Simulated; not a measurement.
# Au: random displacements, part 2 of 2

This session takes Au and sets out to compute energies and forces of randomly disturbed cells.

DFT PBEsol, scalar-relativistic, plane waves, PAW. Earlier steps stand in the parts before.

## 10. At rms move = 0.172 Å

The COD cell was measured well above room temperature, so it is larger than a cold one.

File input.yaml:

```yaml
crystal:
  lattice:
    - [-4.091, -4.091, 0.0]
    - [0.0, -4.091, 4.091]
    - [-4.091, 0.0, 4.091]
  atoms:
    - { symbol: Au, position: [0.4842542481, 0.0139420442, -0.0075376717] }
    - { symbol: Au, position: [0.0241153891, 0.0004603532, 0.0170797489] }
    - { symbol: Au, position: [0.4733259848, 0.4806481235, -0.0017945527] }
    - { symbol: Au, position: [0.0257499499, 0.4777061336, -0.0165397042] }
    - { symbol: Au, position: [0.4853340839, 0.0344607002, 0.5132813409] }
    - { symbol: Au, position: [-0.0013803415, 0.0084519866, 0.4839548873] }
    - { symbol: Au, position: [0.4877093915, 0.472684373, 0.5230053408] }
    - { symbol: Au, position: [0.0208912942, 0.5116462856, 0.4885506107] }
basis:
  ecutwfc: 420
kpoints:
  mp_grid: { grid: [10, 10, 10] }
hamiltonian:
  xc: pbesol
scf:
  occupations: { method: gaussian, width: 0.15 }
output:
  forces: true
  stress: true
  eigenvalues: true
  write_density: true
  write_potential: true
  elf: true
  volumetric_format: npy
```

Launch:

```bash
dft run input.yaml --threads 2 --pin off --max-ram 5120MiB --backend cpu --events-out ev --progress --plain --runs-dir out
```

The log of the run:

```text
Warning: RAYON_NUM_THREADS=2 ignored (pool sized by the plan → 2); use --threads N
Engine: dft, x86_64-unknown-linux-gnu
Pseudopotentials: kind: paw
Pseudopotential: Au, paw, valence charge 19, recommended cutoff 420 eV (normal), Au.paw
Functional definition: PBEsol
  exchange = pbesol_x
  correlation = pbesol_c
Crystal: 8 atoms, lattice volume = 136.936 Å³
Basis set: ecut = 420 eV, 2685 PW (Γ), exchange–correlation on 80×80×80 points (8 copies of the dense FFT grid, shifted against one another)
Bands: 92, of which v1, the nominal top of the filled ones, is band 76 counted from 1 (75 counted from 0)
Symmetry: 1 space group operations
Space group: P1 (ITA 1), of the structure as read, at distance tolerance 5.2e-5 Å
k-points: 504 of 1000 (time reversal used)
Non-local potential: Au, projectors of the file, l = 0: 3, l = 1: 2, l = 2: 2, l = 3: 1
PAW form: soft (Blöchl's): semilocal exchange-correlation on the pseudo side does not see the compensation charge
PAW frozen core: Au, regenerated for the run's functional, and the local potential with it (the file was generated under x = pbe(κ = 0.804, μ = 0.2195149727645171), c = pbe(β = 0.06672455060314922))
PAW one-centre angular grid: Au, 590 points (default); XC on 64 Gauss nodes
Initial density: superposition of atomic densities (neutral atoms: chi_scale 0, normalization atom), corrected by the library's trained network
Initial wavefunctions: pseudopotential atomic-orbital guess
Functional: x = pbesol(κ = 0.804, μ = 0.12345679012345678), c = pbesol(β = 0.046)
SCF iter   1: F=—  HF=-104055.173087 eV  |F-HF|=—  |Δ(HF+E_count)|=         —  Δρ=6.51e-3  dr2=5.34e-2  ethr=1.77e-3  ⟨swp⟩=5.0  Hψ=142967  notcnv=0  defer=1625
preconditioner: auto → Kerker (q_TF=auto, 2.776 Å⁻¹)  [metal: Δε(μ)=0.001 eV  Ē_g=10.723 eV  σ=0.150 eV  W_gap=0.00  n_scr=58 (ndim 8)  ℏωp=29.8 eV  f_vac=0.000  D(μ)=2.28/eV (n_scr^D=14)]
SCF iter   2: F=—  HF=-104055.164469 eV  |F-HF|=—  |Δ(HF+E_count)|=   8.62e-3  Δρ=2.96e-3  dr2=1.01e-2  ethr=3.52e-5  ⟨swp⟩=2.1  Hψ=73811  notcnv=0  defer=1634
SCF iter   3: F=—  HF=-104055.161708 eV  |F-HF|=—  |Δ(HF+E_count)|=   2.76e-3  Δρ=6.20e-4  dr2=2.68e-4  ethr=6.64e-6  ⟨swp⟩=2.0  Hψ=62350  notcnv=0  defer=1634
SCF iter   4: F=—  HF=-104055.161779 eV  |F-HF|=—  |Δ(HF+E_count)|=   7.10e-5  Δρ=1.06e-4  dr2=1.13e-5  ethr=1.76e-7  ⟨swp⟩=2.4  Hψ=76733  notcnv=0  defer=1634
SCF iter   5: F=—  HF=-104055.161778 eV  |F-HF|=—  |Δ(HF+E_count)|=   1.04e-6  Δρ=2.63e-5  dr2=1.18e-6  ethr=7.41e-9  ⟨swp⟩=2.2  Hψ=75837  notcnv=0  defer=1634
SCF iter   6: F=—  HF=-104055.161778 eV  |F-HF|=—  |Δ(HF+E_count)|=   7.19e-8  Δρ=1.11e-5  dr2=2.29e-7  ethr=7.79e-10  ⟨swp⟩=2.3  Hψ=65163  notcnv=0  defer=1634
SCF iter   7: F=-104055.161778 eV  HF=-104055.161778 eV  |F-HF|=1.10e-8  |Δ(HF+E_count)|=   4.44e-8  Δρ=3.55e-6  dr2=2.30e-8  ethr=6.58e-11  ⟨swp⟩=13.9  Hψ=333181  notcnv=0
SCF 1 converged in 7 iterations: F = -104055.161778 eV  dr2 = 2.30e-8
SCF converged after 7 iterations
Free energy (F): -104055.161778 eV
Harris-Foulkes:  -104055.161778 eV  (|F-HF|=1.10e-8)
Internal energy: -104055.136897 eV  (E = F + TS)
E sigma→0 (E₀):  -104055.149337 eV
Entropy (-TS):   -0.024881 eV (-3.110 meV/atom)
Fermi energy:    20.359335 eV
--- Per-component energies (eV) ---
  E_band       = -1706.495232
  E_kinetic    = 4846.336338
  E_local      = -14274.349677  (includes V_loc(G=0)·N_el)
  E_nonlocal   = 621.845008
  E_hartree    = 6105.328346
  E_xc         = -1815.448596
  E_vxc        = -2200.567616  (∫ρ·V_xc dr)
  E_paw        = -76527.022568  (= ΣΔE_a)
  E_vpaw       = -2910.426178  (= ΣTr[D̂ρ^β])
  E_aug_tail   = 0.011079  (compensation charges beyond the density's cutoff)
  E_ewald      = -23014.312660
  E_core_change = 2.475833  (= ΣΔE_core)
  E_smearing   = -0.024881  (= −TS)
  E_closure    = 0.000000  (closes the sum)
  Σ components = -104055.161778   (vs F -104055.161778, Δ=0.00e0)
--- Forces (eV/Å), atoms counted from 1 ---
  atom   1  Au    -3.21556621     0.22852158    -1.16646160
  atom   2  Au     2.06859385     1.66116766    -1.00172687
  atom   3  Au    -1.10488477    -2.10340386     0.28247968
  atom   4  Au     1.79845753     0.66223177     2.65802166
  atom   5  Au     0.07349831     1.50881475    -2.57619803
  atom   6  Au    -1.44644125    -0.02493281     1.12244823
  atom   7  Au     0.56458612    -3.51098766     0.22216809
  atom   8  Au     1.26176193     1.57858487     0.45926379
  max |Σ_I F_I| component: 5.53e-6 eV/Å
--- Stress (GPa, compression-positive) ---
        8.215472       1.074537      -0.952593
        1.074537       8.969017      -1.603287
       -0.952593      -1.603287       9.187756
  P = ⅓ Tr σ = 8.7907 GPa (87.907 kbar)
--- Band table (eV; the first three rows and the last of 504) ---
  k-point 0: bands = ["-85.2010", "-85.1889", "-85.1819", "-85.1574", "-85.1518", "-85.1343", "-85.1219", "-85.1175", "-36.7831", "-36.7726", "-36.7507", "-36.7203", "-36.7144", "-36.7056", "-36.6870", "-36.5763", "-36.5749", "-36.5664", "-36.5608", "-36.5509", "-36.5360", "-36.5098", "-36.5032", "-36.4988", "-36.4972", "-36.4902", "-36.4846", "-36.4790", "-36.4766", "-36.4511", "-36.4499", "-36.4462", "10.3296", "12.7688", "12.8004", "12.8805", "12.9361", "12.9652", "13.1574", "13.1737", "13.3750", "13.4342", "13.4905", "15.2826", "15.3549", "15.3936", "15.4360", "15.4775", "15.5151", "15.5424", "15.6262", "15.7257", "15.7465", "15.7669", "17.0979", "17.1733", "18.0935", "18.1110", "18.2075", "18.2362", "18.2467", "18.3045", "18.3198", "18.3770", "18.4107", "18.4439", "18.4529", "18.5043", "18.6174", "18.6684", "18.6981", "18.7586", "18.7893", "19.4254", "19.4335", "19.5283", "19.6743", "21.4192", "21.5035", "21.5163", "23.1950", "23.2612", "23.3584", "23.4231", "25.8540", "25.9644", "25.9950", "30.4762", "30.4991", "30.5096", "30.6598", "30.7515"]
  k-point 1: bands = ["-85.2009", "-85.1890", "-85.1819", "-85.1573", "-85.1519", "-85.1343", "-85.1219", "-85.1175", "-36.7814", "-36.7705", "-36.7490", "-36.7176", "-36.7114", "-36.7034", "-36.6843", "-36.5801", "-36.5766", "-36.5658", "-36.5606", "-36.5505", "-36.5363", "-36.5132", "-36.5046", "-36.5009", "-36.4983", "-36.4900", "-36.4852", "-36.4795", "-36.4760", "-36.4537", "-36.4505", "-36.4466", "10.4152", "12.8054", "12.8305", "12.9335", "12.9822", "13.0160", "13.2049", "13.2223", "13.4141", "13.4757", "13.5331", "15.2364", "15.3333", "15.3754", "15.4230", "15.4616", "15.5236", "15.5995", "15.6560", "15.7587", "15.7766", "15.7976", "17.0740", "17.1460", "17.6590", "17.8103", "17.8664", "18.0790", "18.1598", "18.2216", "18.2576", "18.3043", "18.3529", "18.3836", "18.4545", "18.4918", "18.5180", "18.5626", "18.6189", "18.6665", "18.7535", "18.8750", "19.8276", "19.8525", "19.9412", "21.4265", "21.5166", "21.5802", "23.2641", "23.3706", "23.4505", "24.1220", "26.0953", "26.1908", "26.2311", "30.2495", "30.2936", "30.4332", "30.6818", "30.9169"]
  k-point 2: bands = ["-85.2006", "-85.1892", "-85.1819", "-85.1570", "-85.1522", "-85.1343", "-85.1220", "-85.1175", "-36.7768", "-36.7650", "-36.7449", "-36.7107", "-36.7026", "-36.6968", "-36.6765", "-36.5881", "-36.5819", "-36.5670", "-36.5590", "-36.5498", "-36.5377", "-36.5211", "-36.5086", "-36.5070", "-36.5001", "-36.4916", "-36.4881", "-36.4794", "-36.4740", "-36.4616", "-36.4514", "-36.4475", "10.6663", "12.7994", "12.9824", "13.0904", "13.1172", "13.1733", "13.3340", "13.3567", "13.5264", "13.6061", "13.6716", "15.1129", "15.2288", "15.2759", "15.3831", "15.4803", "15.5755", "15.7279", "15.7650", "15.8318", "15.8624", "15.9133", "16.9323", "16.9514", "17.0873", "17.2207", "17.2709", "17.6323", "17.7637", "17.7924", "17.8680", "18.0212", "18.0921", "18.1604", "18.2725", "18.3198", "18.3741", "18.4333", "18.5011", "18.5583", "18.6372", "18.7112", "20.3502", "20.4144", "20.4412", "21.4581", "21.5478", "21.6405", "23.5374", "23.6865", "23.7533", "25.6451", "26.6779", "26.7097", "26.7380", "29.7535", "29.8649", "30.0466", "31.1611", "31.3760"]
  k-point 503: bands = ["-85.2004", "-85.1887", "-85.1818", "-85.1579", "-85.1520", "-85.1343", "-85.1214", "-85.1182", "-36.7668", "-36.7392", "-36.7275", "-36.6953", "-36.6744", "-36.6569", "-36.6473", "-36.6359", "-36.6196", "-36.5720", "-36.5629", "-36.5483", "-36.5407", "-36.5304", "-36.5208", "-36.5118", "-36.5016", "-36.4994", "-36.4944", "-36.4901", "-36.4783", "-36.4754", "-36.4525", "-36.4486", "11.8554", "12.3407", "13.3674", "13.5475", "13.6501", "13.7204", "13.8224", "13.8712", "14.0767", "14.3997", "14.4542", "14.6172", "14.8508", "14.9855", "15.3933", "15.4801", "15.5416", "15.6698", "15.7060", "15.7621", "15.9344", "15.9702", "16.0906", "16.1560", "16.1972", "16.2998", "16.4384", "16.5809", "16.7195", "16.8624", "16.9432", "17.1887", "17.3338", "17.4570", "17.6908", "17.7474", "18.4010", "18.4217", "18.4682", "18.5198", "18.5245", "18.5931", "21.0089", "21.1779", "21.3423", "21.4464", "21.5798", "21.6208", "25.2687", "25.4549", "25.6063", "26.1340", "26.2162", "26.3477", "30.3327", "31.0678", "31.1606", "31.5375", "32.0384", "32.3632"]
```

Run time: 3.5 min. Hardware: 2 threads of Oxide Virtual Turin-like (Zen 5), shared host; peak memory 3.7 GiB.

Density in a lattice plane of the grid's cell (edges 5.79 and 5.79 Å, at 0.014 of the third edge), which holds Au.

Values in e/Å³, 12 rows by 12 columns:
```
 5.12  7.15  2.92  0.51  0.56  3.62  9.01  6.71  1.28  0.22  0.19  0.98
 0.56  1.28  0.98  0.41  0.28  0.52  1.67  2.26  0.82  0.25  0.14  0.20
 0.19  0.23  0.29  0.33  0.44  0.49  0.42  0.41  0.33  0.25  0.24  0.22
 0.61  0.24  0.18  0.37  1.44  3.16  1.77  0.44  0.23  0.31  0.75  1.22
 5.55  1.25  0.25  0.33  2.39  8.77  9.01  2.62  0.40  0.37  2.00  6.41
13.58  6.19  0.78  0.26  1.02  6.99 12.95  7.29  1.11  0.34  1.49  8.59
 9.81  8.03  1.76  0.28  0.28  1.44  5.64  5.79  1.52  0.32  0.46  3.43
 2.00  2.99  1.15  0.32  0.18  0.25  0.68  1.15  0.64  0.27  0.23  0.53
 0.47  0.50  0.42  0.32  0.30  0.26  0.22  0.23  0.23  0.23  0.33  0.45
 2.02  0.63  0.29  0.40  1.04  1.57  0.70  0.23  0.15  0.23  0.79  2.41
 9.81  4.32  0.65  0.49  2.83  7.65  5.88  1.19  0.23  0.21  1.08  6.45
13.23 10.35  2.28  0.49  2.01  9.81 13.56  5.53  0.61  0.19  0.52  4.85
```
Columns run along the first of these edges and rows up along the second, over one cell in 12 and 12 even steps from the bottom left corner. Atoms in the plane (fractional): Au at (0.48, 0.99), Au at (0.02, 0.02), Au at (0.49, 0.51), Au at (1.00, 0.48).

ELF in the same plane.

Ten even steps from ' ' (0.17) to '@' (0.74):
```
##%%%%**++--....::++**%%@@%%##++--..      ::==**
++******++--......::==**####**++--..        ::==
--======--::..    ..::--++++++==--..          ..
  ..::::::....      ....::::--::::..            
              ..................                
            ....::------::....        ....::::..
--..        ..::==++**++++--....      ..--======
**==::..    ..::++**######**==::..  ..::==++****
##**++--..    ::==**%%@@@@##**==::  ..::==**##%%
@@%%**++::    ..--++##%%@@%%##++--..  ..--**##@@
@@@@##**==..    ..--++####%%##**==..  ..::==**%%
######**==::      ..--==******++--::    ..::==**
++****++==::..      ..::--======::..      ..::--
::------::..            ....::::..          ....
..........                              ........
::....        ..::::::....            ..::::----
++==::..    ..::====++==--::          ..--==++++
##**++--......--++**##****==::..      ..--++**##
@@%%##++--....::++**%%%%%%**++::..    ..--++##%%
@@@@%%**==::..::==**%%@@@@%%**==::      ..==**##
```
Columns run along the first of these edges and rows up along the second, over one cell in 24 and 20 even steps from the bottom left corner. Atoms in the plane (fractional): Au at (0.48, 0.99), Au at (0.02, 0.02), Au at (0.49, 0.51), Au at (1.00, 0.48).

Both are smooth fields of the valence electrons: close to the nuclei they are not physical.

## 11. Results of the scan

The scan, with free energies counted from the undisturbed cell:

```tsv
rms move (Å)	ΔE (meV/atom)	largest force (eV/Å)	shortest distance (Å)	pressure (GPa)
0.000	0.0	0.00	2.89	-1.0
0.046	43.3	0.96	2.67	6.1
0.051	39.0	0.54	2.77	-4.8
0.172	206.0	3.56	2.57	8.8
0.277	253.8	4.94	2.48	10.8
0.290	520.7	9.25	2.33	31.2
0.328	561.8	8.49	2.36	23.5
0.410	872.0	10.63	2.22	33.3
```

## 12. Results

What follows sums up all 2 parts.

```
      quantity                                     value
costliest cell  872.0 meV/atom at an rms move of 0.410 Å
```

The cost runs from 39.0 to 872.0 meV/atom. Energy over the square of the rms move lies between 3.3 and 20.0 eV/Å² per atom; a harmonic solid under isotropic random moves would keep it roughly constant, while strain and close contacts change it. Spin-orbit coupling is left out for Au.
